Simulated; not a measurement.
# TiSi: a trial structure relaxed, part 2 of 2

Aim: relax TiSi from this start, structure reported for this formula (Pmm2, No. 25), and see where it ends.

DFT r2SCAN, scalar-relativistic, plane waves, PAW. The steps go on from the part before.

**4. Relaxing cell and atoms**

File input.yaml:

```yaml
crystal:
  lattice:
    - [1.8470698908, -2.0343212166, 0.0]
    - [1.8470698908, 2.0343212166, 0.0]
    - [0.0, 0.0, 3.8165975665]
  atoms:
    - { symbol: Ti, position: [0.5, 0.5, 0.0] }
    - { symbol: Si, position: [0.0, 0.0, 0.5] }
basis:
  ecutwfc: 500
kpoints:
  mp_grid: { grid: [20, 20, 14] }
hamiltonian:
  xc: r2scan
scf:
  occupations: { method: gaussian, width: 0.1 }
output:
  forces: true
  stress: true
  eigenvalues: true
relax:
  adjacent_minimum: "off"
  f_tol: 0.01
  max_steps: 80
  cell: { stress_tol: 0.05 }
```

The run is started by

```
$ dft run input.yaml --threads 1 --pin off --max-ram 3072MiB --backend cpu --events-out ev --progress --plain --runs-dir out
```

What it wrote, cut to the lines that bear on the results:

```text
Warning: RAYON_NUM_THREADS=1 ignored (pool sized by the plan → 1); use --threads N
[...]
Pseudopotentials: kind: paw
Pseudopotential: Ti, paw, valence charge 12, recommended cutoff 500 eV (meta_gga), Ti.paw
Pseudopotential: Si, paw, valence charge 4, recommended cutoff 500 eV (meta_gga), Si.paw
Functional definition: r2SCAN
[...]
Crystal: 2 atoms, lattice volume = 28.682 Å³
Basis set: ecut = 500 eV, 729 PW (Γ), exchange–correlation on 96×96×120 points (64 copies of the dense FFT grid, shifted against one another)
Bands: 12, of which v1, the nominal top of the filled ones, is band 8 counted from 1 (7 counted from 0)
Symmetry: 8 space group operations
Space group: Cmmm (ITA 65), of the structure as read, at distance tolerance 3.1e-5 Å
k-points: 888 of 5600
[...]
--- Forces (eV/Å), atoms counted from 1 ---
  atom   1  Ti     0.00000000     0.00000000     0.00000000
  atom   2  Si    -0.00000000     0.00000000     0.00000000
[...]
--- Stress (GPa, compression-positive) ---
       -0.011744       0.000000       0.000000
        0.000000      -0.003903       0.000000
        0.000000       0.000000      -0.014909
  P = ⅓ Tr σ = -0.0102 GPa (-0.102 kbar)
--- Band table (eV; the first three rows and the last of 888) ---
  k-point 0: bands = ["-45.3315", "-20.7030", "-20.2259", "-20.1301", "1.0990", "11.0769", "11.6506", "12.3240", "15.6375", "16.3144", "17.1578", "19.4150"]
[...]
--- Relaxed structure (5 steps of the walk, 5 accepted, 1 SCFs on fresh bases) ---
  F+E_penalty+E_count = -3144.51302916 eV   max|allowed force component| = 6.409e-30 eV/Å   (the final SCF, on the basis selected at the relaxed cell)
  cell:  # Å, volume = 28.7488 Å³
    - [1.8210803077948898, -2.071208020335747, 0.0]
    - [1.8210803077948898, 2.071208020335747, 0.0]
    - [0.0, 0.0, 3.810981770990189]
  atoms:
    - { symbol: Ti, position: [0.5, 0.5, 0.0] }
    - { symbol: Si, position: [0.0, 0.0, 0.5] }
```

Run time: 96 s. Hardware: 1 thread of Intel Xeon 6975P-C (Granite Rapids), shared host; peak memory 0.83 GiB.

The steps of the relaxation:

| step | E - E(step 1) (eV/cell) | largest force component (eV/Å) | pressure (GPa) | volume (Å³) |
| --- | --- | --- | --- | --- |
| 1 | 0.0000 | 0.0000 | -0.11 | 28.68 |
| 2 | -0.0013 | 0.0000 | 0.00 | 28.68 |
| 3 | -0.0023 | 0.0000 | 0.11 | 28.75 |
| 4 | -0.0026 | 0.0000 | -0.02 | 28.75 |
| 5 | -0.0026 | 0.0000 | -0.01 | 28.75 |
| 6 | -0.0027 | 0.0000 | -0.01 | 28.75 |

Step 1 is the start. Step 6 repeats the geometry before it on a plane-wave basis chosen anew for that cell, so its energy need not be comparable with the rows above.

Lengths and angles in the start's conventional setting:

|  | before | after | change |
| --- | --- | --- | --- |
| a (Å) | 3.694 | 3.642 | -1.4 % |
| b (Å) | 4.069 | 4.142 | +1.8 % |
| c (Å) | 3.817 | 3.811 | -0.1 % |
| volume (Å³/atom) | 14.34 | 14.37 | +0.2 % |
| shortest distance (Å) | 2.656 | 2.636 | -0.8 % |
| space group (0.01 Å) | Cmmm | Cmmm | same |

Forces and stress were held to the start's 8 operations: a distortion of lower symmetry was not tested.

**5. Variant: occupations.width 0.001**

File input.yaml:

```yaml
crystal:
  lattice:
    - [1.8210803078, -2.0712080203, 0.0]
    - [1.8210803078, 2.0712080203, 0.0]
    - [0.0, 0.0, 3.810981771]
  atoms:
    - { symbol: Ti, position: [0.5, 0.5, 0.0] }
    - { symbol: Si, position: [0.0, 0.0, 0.5] }
basis:
  ecutwfc: 500
kpoints:
  mp_grid: { grid: [20, 20, 14] }
hamiltonian:
  xc: r2scan
scf:
  occupations: { method: gaussian, width: 0.001 }
output:
  forces: true
  eigenvalues: true
  stress: true
```

The run is started by

```
$ dft run input.yaml --threads 1 --pin off --max-ram 3072MiB --backend cpu --events-out ev --progress --plain --runs-dir out
```

What it wrote, cut to the lines that bear on the results:

```text
Warning: RAYON_NUM_THREADS=1 ignored (pool sized by the plan → 1); use --threads N
[...]
[... 4 set-up lines as earlier in the session ...]
[...]
Crystal: 2 atoms, lattice volume = 28.749 Å³
Basis set: ecut = 500 eV, 729 PW (Γ), exchange–correlation on 96×96×120 points (64 copies of the dense FFT grid, shifted against one another)
Bands: 12, of which v1, the nominal top of the filled ones, is band 8 counted from 1 (7 counted from 0)
[... 2 set-up lines as earlier in the session ...]
k-points: 888 of 5600
[...]
the search or the solves at the SCF's close seem to have found levels that the self-consistency loop had missed (the run counts 2). By its estimate they hold under 1e-12 electrons; where the run keeps them, the occupations were computed again with them
[...]
SCF converged after 7 iterations
Free energy (F): -3144.510239 eV
[...]
E sigma→0 (E₀):  -3144.510238 eV
Entropy (-TS):   -0.000002 eV (-0.001 meV/atom)
Fermi energy:    13.760492 eV
[...]
--- Forces (eV/Å), atoms counted from 1 ---
  atom   1  Ti     0.00000000    -0.00000000     0.00000000
  atom   2  Si     0.00000000     0.00000000     0.00000000
[...]
--- Stress (GPa, compression-positive) ---
       -0.131613      -0.000000       0.000000
       -0.000000       0.005860      -0.000000
        0.000000      -0.000000       0.049858
  P = ⅓ Tr σ = -0.0253 GPa (-0.253 kbar)
--- Band table (eV; the first three rows and the last of 888) ---
  k-point 0: bands = ["-45.3306", "-20.7025", "-20.2252", "-20.1285", "1.0982", "11.0774", "11.6504", "12.3250", "15.6384", "16.3149", "17.1591", "19.4138"]
[...]
```

Wall time 20 s (1 thread of Intel Xeon 6975P-C (Granite Rapids), shared host); peak memory 0.76 GiB.

```csv
run,ending,energy change,pressure (GPa),gap (eV),force (eV/Å),cycles,time
step 4,converged,0,0.0,0.00,0.00,-,96 s
variant,converged,+0.1 meV/atom (σ→0),0.0,0.00,0.00,7,20 s
```

Changing the smearing hardly moves the energy: +0.1 meV/atom.

**6. Results**

The summary covers parts 1 to 2. Changes of volume or cell count from the first structure of part 1.

Formation energies count from the elements, computed with the same settings in runs not shown here.

```
                          quantity                                                                      value
               cell (conventional)  a = 3.642 Å, b = 4.142 Å, c = 3.811 Å, α = 90.00°, β = 90.00°, γ = 90.00°
                       space group                                                              Cmmm (No. 65)
                            volume                                                              14.37 Å³/atom
                   gap on the mesh                                                               none (metal)
formation energy from the elements                                                             -0.537 eV/atom
```

In words: The structure ended in another space group than at the start: Pmm2 to Cmmm. With -0.54 eV/atom it lies under the elements, which doesn't yet make it stable against other compounds of them.
